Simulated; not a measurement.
# Ca5B3: from a guess to a relaxed structure

The task: take a trial cell of Ca5B3 to zero force and stress.

Computed with an electronic-structure code (DFT PBE, scalar-relativistic, plane waves, PAW, unless a step's input says otherwise).

**1. The structure to begin with**

Symmetry: Im-3m, No. 229, cubic system. The conventional cell has a = 6.523 Å, b = 6.523 Å, c = 6.523 Å, α = 90.00°, β = 90.00°, γ = 90.00°. Ca (site symmetry m-3m) is surrounded by 8 Ca at 2.82 Å. Ca (site symmetry -3m) is surrounded by 2 Ca at 2.82 Å and 6 B at 2.82 Å. B (site symmetry 4/mmm) has 8 Ca at 2.82 Å as nearest neighbours.

Structure file:

```cif
data_structure
_symmetry_space_group_name_H-M 'P 1'
_symmetry_Int_Tables_number 1
_cell_length_a 5.6492
_cell_length_b 5.6492
_cell_length_c 5.6492
_cell_angle_alpha 109.471
_cell_angle_beta 109.471
_cell_angle_gamma 109.471
_cell_volume 138.78
loop_
_atom_site_label
_atom_site_type_symbol
_atom_site_fract_x
_atom_site_fract_y
_atom_site_fract_z
_atom_site_occupancy
Ca1 Ca 0.00000 0.00000 0.00000 1
Ca2 Ca 0.00000 0.00000 0.50000 1
Ca3 Ca 0.00000 0.50000 0.00000 1
Ca4 Ca 0.50000 0.00000 0.00000 1
Ca5 Ca 0.50000 0.50000 0.50000 1
B1 B 0.00000 0.50000 0.50000 1
B2 B 0.50000 0.50000 0.00000 1
B3 B 0.50000 0.00000 0.50000 1
```

A structure generator made this guess: species swapped into a database cell of Fe5Co3 (Im-3m, No. 229), with Ca on the Fe sites and B on the Co sites. The dimensions are guesses.

**2. Probe: one point on a coarse mesh**

input.yaml reads:

```yaml
crystal:
  lattice:
    - [-3.26156007, 3.26156007, 3.26156007]
    - [3.26156007, -3.26156007, 3.26156007]
    - [3.26156007, 3.26156007, -3.26156007]
  atoms:
    - { symbol: Ca, position: [0.0, 0.0, 0.0] }
    - { symbol: Ca, position: [0.0, 0.0, 0.5] }
    - { symbol: Ca, position: [0.0, 0.5, 0.0] }
    - { symbol: Ca, position: [0.5, 0.0, 0.0] }
    - { symbol: Ca, position: [0.5, 0.5, 0.5] }
    - { symbol: B, position: [0.0, 0.5, 0.5] }
    - { symbol: B, position: [0.5, 0.5, 0.0] }
    - { symbol: B, position: [0.5, 0.0, 0.5] }
basis:
  ecutwfc: 420
kpoints:
  mp_grid: { grid: [4, 4, 4] }
hamiltonian:
  xc: pbe
scf:
  occupations: { method: gaussian, width: 0.1 }
  lower_state_search: "off"
output:
  forces: true
  stress: true
  eigenvalues: true
```

Started as:

```
dft run input.yaml --threads 1 --pin off --max-ram 2048MiB --backend cpu --events-out ev --progress --plain --runs-dir out
```

Log, cut to the lines that bear on the results:

```text
Warning: RAYON_NUM_THREADS=1 ignored (pool sized by the plan → 1); use --threads N
[...]
Pseudopotentials: kind: paw
Pseudopotential: Ca, paw, valence charge 10, recommended cutoff 420 eV (normal), Ca.paw
Pseudopotential: B, paw, valence charge 3, recommended cutoff 420 eV (normal), B.paw
Functional definition: PBE
[...]
Crystal: 8 atoms, lattice volume = 138.783 Å³
Basis set: ecut = 420 eV, 2731 PW (Γ), exchange–correlation on 80×80×80 points (8 copies of the dense FFT grid, shifted against one another)
Bands: 38, of which v1, the nominal top of the filled ones, is band 30 counted from 1 (29 counted from 0)
Symmetry: 48 space group operations
Space group: Im-3m (ITA 229), of the structure as read, at distance tolerance 5.2e-5 Å
[...]
Entropy (-TS):   -0.036238 eV (-4.530 meV/atom)
Fermi energy:    9.637924 eV
[...]
--- Forces (eV/Å), atoms counted from 1 ---
  atom   1  Ca    -0.00000000     0.00000000    -0.00000000
  atom   2  Ca     0.00000000     0.00000000    -0.00000000
  atom   3  Ca     0.00000000    -0.00000000     0.00000000
  atom   4  Ca     0.00000000    -0.00000000    -0.00000000
  atom   5  Ca     0.00000000    -0.00000000     0.00000000
  atom   6  B      0.00000000    -0.00000000    -0.00000000
  atom   7  B      0.00000000     0.00000000    -0.00000000
  atom   8  B      0.00000000    -0.00000000     0.00000000
[...]
--- Stress (GPa, compression-positive) ---
       10.547822      -0.000000       0.000000
       -0.000000      10.547822      -0.000000
       -0.000000       0.000000      10.547822
  P = ⅓ Tr σ = 10.5478 GPa (105.478 kbar)
--- Band table (eV; the first three rows and the last of 8) ---
[...]
```

It took 2 s on 1 thread of Arm Neoverse V2, shared host; peak memory 0.35 GiB.

Read-out: pressure 10.5 GPa, largest force 0.00 eV/Å, gap on this mesh none (metal). A cheap, loose relaxation comes first.

[end of part 1 of 3]
